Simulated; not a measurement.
# AlCuP2Se6: bonding charge in real space

For AlCuP2Se6 at its listed geometry, this session asks how the density differs from that of free atoms, which states sit where, how charge passes between sublattices, where a hole goes and how the functional moves the density.

Computed with an electronic-structure code (DFT PBEsol, scalar-relativistic, plane waves, PAW, unless a step's input says otherwise).

## Step 1: The system as given

It takes space group R3 (No. 146, trigonal). Conventional cell: a = 6.286 Å, b = 6.286 Å, c = 20.767 Å, α = 90.00°, β = 90.00°, γ = 120.00°. Al (site symmetry 3) has 6 Se at 2.59 Å as nearest neighbours. Cu (site symmetry 3) has 6 Se at 2.71 to 2.72 Å as nearest neighbours. P (site symmetry 3) has 1 P at 2.23 Å and 3 Se at 2.23 Å as nearest neighbours. Around Se (site symmetry 1) lie 1 P at 2.23 Å and 1 Al at 2.59 Å and 1 Cu at 2.72 Å. Se (site symmetry 1) is surrounded by 1 P at 2.23 Å and 1 Al at 2.59 Å and 1 Cu at 2.71 Å.

As a file:

```
Al Cu P Se
1.0
    -3.14294    5.44372    0.00000
    -6.28587    0.00000    0.00000
    -3.14294    1.81457    6.92235
Al Cu P Se
1 1 2 6
Direct
  0.16724 0.16724 0.49828
  0.83279 0.83279 0.50162
  0.55330 0.55330 0.34010
  0.44610 0.44610 0.66170
  0.93078 0.56481 0.25966
  0.56481 0.24475 0.25966
  0.24475 0.93078 0.25966
  0.08481 0.40271 0.73977
  0.40271 0.77271 0.73977
  0.77271 0.08481 0.73977
```

The structure comes from the Materials Project (structure only).

## Step 2: The base run

input.yaml reads:

```yaml
crystal:
  lattice:
    - [-3.1429351309, 5.4437233317, 0.0]
    - [-6.2858702618, 0.0, 0.0]
    - [-3.1429351309, 1.8145744439, 6.9223543979]
  atoms:
    - { symbol: Al, position: [0.167241, 0.167241, 0.498277] }
    - { symbol: Cu, position: [0.832795, 0.832795, 0.501615] }
    - { symbol: P, position: [0.5533, 0.5533, 0.3401] }
    - { symbol: P, position: [0.446099, 0.446099, 0.661703] }
    - { symbol: Se, position: [0.930782, 0.564805, 0.259662] }
    - { symbol: Se, position: [0.564805, 0.244751, 0.259662] }
    - { symbol: Se, position: [0.244751, 0.930782, 0.259662] }
    - { symbol: Se, position: [0.084806, 0.402712, 0.739773] }
    - { symbol: Se, position: [0.402712, 0.772709, 0.739773] }
    - { symbol: Se, position: [0.772709, 0.084806, 0.739773] }
basis:
  ecutwfc: 500
  fft_grid_basis: typed
kpoints:
  mp_grid: { grid: [6, 6, 6] }
hamiltonian:
  xc: pbesol
  pseudopotentials: { kind: paw }
scf:
  occupations: { method: gaussian, width: 0.05 }
output:
  forces: true
  stress: true
  eigenvalues: true
  bader: true
  write_density: true
  volumetric_format: npy
  elf: true
```

Started as:

```console
$ dft run input.yaml --threads 2 --pin off --max-ram 4096MiB --backend cpu --events-out ev --progress --plain --runs-dir out
```

What it wrote, cut to the lines that bear on the results:

```text
Warning: RAYON_NUM_THREADS=2 ignored (pool sized by the plan → 2); use --threads N
[...]
Pseudopotentials: kind: paw
Pseudopotential: Al, paw, valence charge 3, recommended cutoff 420 eV (normal), Al.paw
Pseudopotential: Cu, paw, valence charge 19, recommended cutoff 420 eV (normal), Cu.paw
Pseudopotential: P, paw, valence charge 5, recommended cutoff 420 eV (normal), P.paw
Pseudopotential: Se, paw, valence charge 16, recommended cutoff 420 eV (normal), Se.paw
Functional definition: PBEsol
[...]
Crystal: 10 atoms, lattice volume = 236.873 Å³
Basis set: ecut = 500 eV, 6061 PW (Γ), exchange–correlation on 96×96×120 points (8 copies of the dense FFT grid, shifted against one another)
Bands: 77, of which v1, the nominal top of the filled ones, is band 64 counted from 1 (63 counted from 0)
Symmetry: 3 space group operations
Space group: R3 (ITA 146), of the structure as read, at distance tolerance 6.2e-5 Å
k-points: 40 of 216 (time reversal used)
[...]
SCF iter   1: F=—  HF=-41141.420734 eV  |F-HF|=—  |Δ(HF+E_count)|=         —  Δρ=2.83e-3  dr2=2.33e-2  ethr=1.77e-3  ⟨swp⟩=7.7  Hψ=12367  notcnv=0  defer=43
[...]
SCF iter   9: F=-41141.410435 eV  HF=-41141.410435 eV  |F-HF|=2.77e-9  |Δ(HF+E_count)|=   5.37e-8  Δρ=3.15e-6  dr2=3.08e-8  ethr=7.81e-11  ⟨swp⟩=11.4  Hψ=13067  notcnv=0
[...]
SCF converged after 9 iterations
Free energy (F): -41141.410435 eV
[...]
E sigma→0 (E₀):  -41141.410435 eV
Fermi energy:    7.505072 eV
[...]
--- Forces (eV/Å), atoms counted from 1 ---
  atom   1  Al    -0.00000000    -0.00000000     0.00669377
  atom   2  Cu     0.00000000     0.00000000     0.00849487
  atom   3  P      0.00000000     0.00000000     0.02677505
  atom   4  P     -0.00000000    -0.00000000    -0.04247839
  atom   5  Se    -0.03031813    -0.05143693     0.21750043
  atom   6  Se    -0.02938662     0.05197474     0.21750043
  atom   7  Se     0.05970475    -0.00053781     0.21750043
  atom   8  Se    -0.06385275     0.00047811    -0.21732554
[...]
--- Stress (GPa, compression-positive) ---
       -2.667596       0.000000      -0.000000
       -0.000000      -2.667596      -0.000000
       -0.000000      -0.000000      -1.849113
  P = ⅓ Tr σ = -2.3948 GPa (-23.948 kbar)
--- Band table (eV; the first three rows and the last of 40) ---
[...]
--- Bader charges: 10 sites ---
  site symbol  charge [e]  shift [e]
     0     Al      2.0556     0.0014
     1     Cu      0.3952     0.0024
     2      P      0.3467     0.0033
     3      P      0.3451     0.0031
     4     Se     -0.5254     0.0012
     5     Se     -0.5254     0.0012
     6     Se     -0.5254     0.0012
     7     Se     -0.5221     0.0012
     8     Se     -0.5221     0.0012
     9     Se     -0.5221     0.0012
  estimated error of the sums over rays = 5.3e-4 e
```

Wall time 3.1 min (2 threads of Arm Neoverse N1, shared host); peak memory 1 GiB.

## Step 3: Density, ELF and deformation density

Axes a, b and c in the maps are those of this run's conventional cell (a, b, c = 6.286, 6.286, 20.767 Å).

Density in a lattice plane of the grid's cell (edges 6.29 and 20.77 Å, at 0.000 of the third edge), which holds Al and Cu and P and Se.

Ten even steps from '0' (0.01 e/Å³) to '9' (25.31 e/Å³):
```
00000000
00150000
90000000
10000000
00000910
00000000
00000000
00030000
00000000
00000000
00000000
00000300
00000000
00000000
00450000
00000000
00000000
00000320
00000000
00000000
```
Columns run along the first of these edges and rows up along the second, over one cell in 8 and 20 even steps from the bottom left corner. Atoms in the plane (fractional): Al at (0.00, 0.17), Cu at (0.00, 0.83), P at (1.00, 0.55), P at (1.00, 0.45), Se at (0.35, 0.58), Se at (0.32, 0.25), Se at (0.33, 0.91), Se at (0.66, 0.42), Se at (0.65, 0.75), Se at (0.69, 0.09).

ELF in the same plane.

Values, 12 rows by 6 columns:
```
0.07 0.80 0.17 0.70 0.04 0.07
0.93 0.13 0.22 0.11 0.22 0.13
0.07 0.07 0.04 0.71 0.16 0.80
0.01 0.03 0.22 0.03 0.22 0.02
0.44 0.73 0.16 0.67 0.03 0.42
0.93 0.20 0.21 0.13 0.21 0.20
0.42 0.43 0.04 0.67 0.17 0.73
0.01 0.04 0.23 0.03 0.22 0.03
0.08 0.80 0.15 0.65 0.03 0.12
0.14 0.39 0.22 0.08 0.22 0.40
0.08 0.12 0.03 0.64 0.18 0.80
0.00 0.02 0.20 0.03 0.19 0.04
```
Columns run along the first of these edges and rows up along the second, over one cell in 6 and 12 even steps from the bottom left corner. Atoms in the plane (fractional): Al at (0.00, 0.17), Cu at (0.00, 0.83), P at (1.00, 0.55), P at (1.00, 0.45), Se at (0.35, 0.58), Se at (0.32, 0.25), Se at (0.33, 0.91), Se at (0.66, 0.42), Se at (0.65, 0.75), Se at (0.69, 0.09).

Both are smooth fields of the valence electrons: close to the nuclei they are not physical.

Outside the cores ELF peaks at 0.93 on the P–P line, 1.1 Å from P; 0.90 on the P–Se line, 0.8 Å from P; 0.89 beside Se, off the lines to its neighbours, 1.0 Å from Se.

The reference for the deformation density is the superposition of neutral spherical atoms (taken from a run stopped after its first cycle, not shown).

Deformation density: the crystal less neutral atoms. These are valence pseudo-densities (PAW): inside the atomic spheres they are not the true ones.

Deformation density in a lattice plane of the grid's cell (edges 6.29 and 7.82 Å, at 0.553 of the third edge), which holds P and Se.

Values in 10⁻³ e/Å³, 12 rows by 10 columns:
```
  -2.48   -4.32   -4.55   -2.20   -1.80   -2.09   -2.24   -3.40   -3.72   -1.24
   3.01  -10.38  -12.26   -2.03    4.74  -11.69   -5.15   -4.54   -8    5.26
  43.08  -13.89    1.83  -20.92   90.20   36.10   -6.23   -2.19   -7.88   13.71
  66.91    5.18   32.47  -64.46   15.26   70.24    4.94   -0.69   -1.22   17.06
  36.36   25.08    7.09  -34.50  -48.17  -26.79  -31.47   -8.96   -1.85    7.52
   7.22    7.28   -5.15  -20.35   68.48  151.67   -1.85  -13.89    2.80    8.12
  15.03   -4.16   -9  -31.53  -72.79   43.92  -30.69   12.07    1.32   30.52
  -5  -20.84  -10.42  -15.72  -59.05  -63.25  -17.74  136.61  -25.29  -24.85
 -33.20  -70.19  -19.15   -6.94   -7.48  -28.28 -104.28   48.09   29.23  -25.90
  75.11  -22.73  -20.76   -4.02   -3.04   -5.11  -30.51  -27.59    8.53   18.72
  18.54    3.63   -7.20   -2.27   -0.16   -1.85   -6.84  -10.50   -4.75    4.24
   1.01    0.18   -1.52   -0.89    0.15   -0.12   -1.85   -3.33   -2.85   -0.78
```
Columns run along the first of these edges and rows up along the second, over one cell in 10 and 12 even steps from the bottom left corner. Atoms in the plane (fractional): P at (0.55, 0.34), Se at (0.93, 0.26).

*What does the deformation density say about the bonding?*

P–P (2.23 Å): Δρ is +0.23 e/Å³ at the midpoint, where it peaks: a build-up of bond charge, the mark of a shared pair.
P–Se (2.23 Å): Δρ is +0.16 e/Å³ at the midpoint, with a peak of 0.17 e/Å³ 1.0 Å from P: charge gathers in the bond, as in covalent bonding.
Al–Se (2.59 Å): Δρ is +0.09 e/Å³ at the midpoint, with a peak of 0.11 e/Å³ 1.1 Å from Se: charge gathers in the bond, as in covalent bonding.
Outside the cores the largest gain is 0.23 e/Å³, 1.1 Å from a P nucleus, and the largest loss 0.12 e/Å³, at the edge of the P core regions.
The rearranged charge, half the integral of |Δρ|, is about 0.20 e an atom.
Bader charges: Al +2.06, Cu +0.40, P +0.35 and Se −0.52 e.

## Step 4: Energy-resolved densities and projections

The windows are set from the levels of the base run, in eV from its Fermi level.

Edit input.yaml of step 2 so:

```diff
@@ -26,9 +26,27 @@
   occupations: { method: gaussian, width: 0.05 }
+  n_extra_bands: 10
 output:
   forces: true
-  stress: true
+  stress: false
   eigenvalues: true
-  bader: true
-  write_density: true
+  bader: false
+  write_density: false
   volumetric_format: npy
-  elf: true
+  band_densities:
+    - { e_range: [-1.0, -0.39] }
+    - { e_range: [0.38, 0.99] }
+    - { e_range: [-0.84, -0.37] }
+    - { e_range: [-4.22, -1.41] }
+    - { e_range: [-6.52, -4.57] }
+    - { e_range: [-7.37, -6.85] }
+  dos:
+    e_range: [-30, 8]
+    de: 0.02
+    method: { smearing: { sigma: 0.03, scheme: gaussian } }
+    projected: { site_lists: { Al: [Al], Cu: [Cu], P: [P], Se: [Se] } }
+checkpoint:
+  read: start.run
+  write: ck
+  compress: false
+  write_wavefunctions: false
+  write_every: 100000
```

Started as:

```console
$ dft run input.yaml --threads 2 --pin off --max-ram 4096MiB --backend cpu --events-out ev --progress --plain --runs-dir out
```

What it wrote, cut to the lines that bear on the results:

```text
Warning: RAYON_NUM_THREADS=2 ignored (pool sized by the plan → 2); use --threads N
scf.n_extra_bands = 10 over 64 filled bands (N_el = 128.0): the run solves 74 bands
[...]
[... 6 set-up lines as earlier in the session ...]
[...]
Crystal: 10 atoms, lattice volume = 236.873 Å³
Basis set: ecut = 500 eV, 6061 PW (Γ), exchange–correlation on 96×96×120 points (8 copies of the dense FFT grid, shifted against one another)
Bands: 74, of which v1, the nominal top of the filled ones, is band 64 counted from 1 (63 counted from 0)
[... 1 set-up line as earlier in the session ...]
[...]
  atom   3  P     -0.00000000     0.00000000     0.02678146
  atom   4  P     -0.00000000    -0.00000000    -0.04248579
  atom   5  Se    -0.03031626    -0.05144083     0.21748815
  atom   6  Se    -0.02939093     0.05197507     0.21748815
  atom   7  Se     0.05970719    -0.00053424     0.21748815
  atom   8  Se    -0.06385403     0.00048024    -0.21731376
[...]
--- Band table (eV; the first three rows and the last of 40) ---
[...]
--- Band densities, each state counted as filled ---
  window                                       electrons  max residual (eV)  cut levels
  e_range: [-1, -0.39]                          4.000000             2.3e-6           0
  e_range: [0.38, 0.99]                         1.000000             2.8e-4           0
  e_range: [-0.84, -0.37]                       4.000000             2.3e-6           0
  e_range: [-4.22, -1.41]                      28.000000             2.2e-6           0
  e_range: [-6.52, -4.57]                      10.000000             1.3e-6           0
  e_range: [-7.37, -6.85]                       2.000000             2.0e-6           0
```

It took 83 s on 2 threads of Arm Neoverse N1, shared host; peak memory 0.96 GiB.

| window (eV from the valence-band maximum) | what it holds | electrons a cell | main Löwdin character |
| --- | --- | --- | --- |
| −7.0 to −6.4 eV | a separate group of bands | 2.00 | Se 4p (50 %), P 3p (30 %) and Al 3s (20 %) |
| −6.1 to −4.2 eV | a separate group of bands | 10.00 | Se 4p (55 %) and P 3p (30 %) |
| −3.8 to −1.0 eV | a separate group of bands | 28.00 | Se 4p (60 %) and Cu 3d (30 %) |
| −0.6 to 0.0 eV | the top of the valence band | 4.00 | Se 4p (45 %) and Cu 3d (45 %) |
| −0.44 to +0.03 eV | the whole upper valence band | 4.00 | Se 4p (45 %) and Cu 3d (45 %) |
| +0.8 to +1.4 eV | the bottom of the conduction band | 1.00 | Se 4p (55 %), P 3s (20 %) and P 3p (15 %) |

Density of the top of the valence band, scaled to one electron a cell, in a lattice plane of the grid's cell (edges 6.29 and 7.82 Å, at 0.553 of the third edge), which holds P and Se.

Ten even steps from ' ' (-13.40 × 10⁻³ per Å³) to '@' (19.51 × 10⁻³ per Å³):
```
========================================
========================================
========================================
++++========++++====================++++
%%##**========++====================++##
@@@@%%**++====++======++++==========++##
##%%%%##++++==========++==============++
==++****++==============================
========================================
========================================
====================++==================
==============================++******++
**++==========================++**%%%%%%
##**============================++++--==
==++================++++++++++==++**::  
**++==================++++++==++++**##**
##++============================++++####
++++================================++++
========================================
========================================
```
Columns run along the first of these edges and rows up along the second, over one cell in 20 and 20 even steps from the bottom left corner. Atoms in the plane (fractional): P at (0.55, 0.34), Se at (0.93, 0.26).

Projected on a minimal set of atomic orbitals (Löwdin), they are Se 4p (45 %) and Cu 3d (45 %). In space (atomic cells sized by Bader volumes) the density divides as Cu about 50 %, Se about 50 %, P little and Al little. The states are tightly held on the atoms.

## Step 5: The crystal without its Cu atoms

The atoms left keep their places in the same cell.

input.yaml reads:

```yaml
crystal:
  lattice:
    - [-3.1429351309, 5.4437233317, 0.0]
    - [-6.2858702618, 0.0, 0.0]
    - [-3.1429351309, 1.8145744439, 6.9223543979]
  atoms:
    - { symbol: Al, position: [0.167241, 0.167241, 0.498277] }
    - { symbol: P, position: [0.5533, 0.5533, 0.3401], spin: 1.0 }
    - { symbol: P, position: [0.446099, 0.446099, 0.661703], spin: 1.0 }
    - { symbol: Se, position: [0.930782, 0.564805, 0.259662], spin: 1.0 }
    - { symbol: Se, position: [0.564805, 0.244751, 0.259662], spin: 1.0 }
    - { symbol: Se, position: [0.244751, 0.930782, 0.259662], spin: 1.0 }
    - { symbol: Se, position: [0.084806, 0.402712, 0.739773], spin: 1.0 }
    - { symbol: Se, position: [0.402712, 0.772709, 0.739773], spin: 1.0 }
    - { symbol: Se, position: [0.772709, 0.084806, 0.739773], spin: 1.0 }
magnetization:
  spin_polarized: true
basis:
  ecutwfc: 500
  fft_grid_basis: typed
kpoints:
  mp_grid: { grid: [6, 6, 6] }
hamiltonian:
  xc: pbesol
  pseudopotentials: { kind: paw }
scf:
  occupations: { method: gaussian, width: 0.1 }
output:
  forces: true
  stress: true
  eigenvalues: true
  bader: true
  write_density: true
  volumetric_format: npy
  populations: true
```

Started as:

```console
$ dft run input.yaml --threads 2 --pin off --max-ram 4096MiB --backend cpu --events-out ev --progress --plain --runs-dir out
```

What it wrote, cut to the lines that bear on the results:

```text
Warning: RAYON_NUM_THREADS=2 ignored (pool sized by the plan → 2); use --threads N
[...]
[... 5 set-up lines as earlier in the session ...]
[...]
Crystal: 9 atoms, lattice volume = 236.873 Å³
Basis set: ecut = 500 eV, 6061 PW (Γ), exchange–correlation on 96×96×120 points (8 copies of the dense FFT grid, shifted against one another)
Bands: 71, of which v1, the nominal top of the filled ones, is band 55 counted from 1 (54 counted from 0)
[... 2 set-up lines as earlier in the session ...]
[...]
  P = ⅓ Tr σ = -2.4661 GPa (-24.661 kbar)
--- Band table (eV; the first three rows and the last of 80) ---
[...]
--- Löwdin populations: 9 sites ---
  site symbol       q [e]    m [muB]
     0     Al      2.6494    -0.0077
     1      P      4.4472    -0.0046
     2      P      4.4490    -0.0044
     3     Se     16.1359     0.1295
     4     Se     16.1359     0.1295
     5     Se     16.1359     0.1295
     6     Se     16.1343     0.1339
     7     Se     16.1343     0.1339
     8     Se     16.1343     0.1339
  spilling = 0.005905 (of n_electrons = 109.000000)
--- Bader charges: 9 sites ---
  site symbol  charge [e]  shift [e]    m [muB]
     0     Al      2.0490     0.0014    -0.0011
     1      P      0.3445     0.0032     0.0081
     2      P      0.3436     0.0031     0.0080
     3     Se     -0.4584     0.0008     0.1261
     4     Se     -0.4584     0.0008     0.1261
     5     Se     -0.4584     0.0008     0.1261
     6     Se     -0.4540     0.0008     0.1304
     7     Se     -0.4540     0.0008     0.1304
     8     Se     -0.4540     0.0008     0.1304
  estimated error of the sums over rays = 4.5e-4 e
```

Wall time 6 min (2 threads of Arm Neoverse N1, shared host); peak memory 1.4 GiB.

## Step 6: The Cu sublattice alone

The atoms left keep their places in the same cell.

input.yaml reads:

```yaml
crystal:
  lattice:
    - [-3.1429351309, 5.4437233317, 0.0]
    - [-6.2858702618, 0.0, 0.0]
    - [-3.1429351309, 1.8145744439, 6.9223543979]
  atoms:
    - { symbol: Cu, position: [0.832795, 0.832795, 0.501615], spin: 1.0 }
magnetization:
  spin_polarized: true
basis:
  ecutwfc: 500
  fft_grid_basis: typed
kpoints:
  mp_grid: { grid: [6, 6, 6] }
hamiltonian:
  xc: pbesol
  pseudopotentials: { kind: paw }
scf:
  occupations: { method: gaussian, width: 0.1 }
output:
  forces: true
  stress: true
  eigenvalues: true
  bader: true
  write_density: true
  volumetric_format: npy
  populations: true
```

Started as:

```console
$ dft run input.yaml --threads 2 --pin off --max-ram 4096MiB --backend cpu --events-out ev --progress --plain --runs-dir out
```

What it wrote, cut to the lines that bear on the results:

```text
Warning: RAYON_NUM_THREADS=2 ignored (pool sized by the plan → 2); use --threads N
[...]
[... 3 set-up lines as earlier in the session ...]
[...]
Crystal: 1 atoms, lattice volume = 236.873 Å³
Basis set: ecut = 500 eV, 6061 PW (Γ), exchange–correlation on 96×96×120 points (8 copies of the dense FFT grid, shifted against one another)
Bands: 14, of which v1, the nominal top of the filled ones, is band 10 counted from 1 (9 counted from 0)
Symmetry: 12 space group operations
Space group: R-3m (ITA 166), of the structure as read, at distance tolerance 6.2e-5 Å
Magnetic group: BNS 166.97 (UNI 1327), of the structure as read, at distance tolerance 6.2e-5 Å
k-points: 32 of 216
[...]
Starting moments: Σ|m| = 1 μB on 1 of 1 site
[...]
Free energy (F): -6584.702708 eV
[...]
E sigma→0 (E₀):  -6584.702708 eV
Entropy (-TS):   -0.000000 eV (-0.000 meV/atom)
Fermi energy:    -3.393531 eV
[...]
--- Forces (eV/Å), atoms counted from 1 ---
  atom   1  Cu     0.00000000     0.00000000     0.00000000
[...]
--- Stress (GPa, compression-positive) ---
       -0.008434      -0.000000      -0.000000
       -0.000000      -0.008434      -0.000000
       -0.000000      -0.000000      -0.002175
  P = ⅓ Tr σ = -0.0063 GPa (-0.063 kbar)
--- Band table (eV; the first three rows and the last of 64) ---
  k-point 0 ↑: bands = ["-113.1584", "-70.7615", "-70.7615", "-70.7606", "-4.0977", "-3.9564", "-3.9564", "-3.9564", "-3.9520", "-3.9520", "0.4094", "1.0594", "1.1544", "1.1544"]
[...]
--- Löwdin populations: 1 site ---
  site symbol       q [e]    m [muB]
     0     Cu     18.9974     0.9992
  spilling = 0.000134 (of n_electrons = 19.000000)
--- Bader charges: 1 site ---
  site symbol  charge [e]  shift [e]    m [muB]
     0     Cu      0.0000     0.0000     1.0000
  estimated error of the sums over rays = 1.6e-6 e
```

It took 25 s on 2 threads of Arm Neoverse N1, shared host; peak memory 0.64 GiB.

(Part 1 of 2 ends here.)
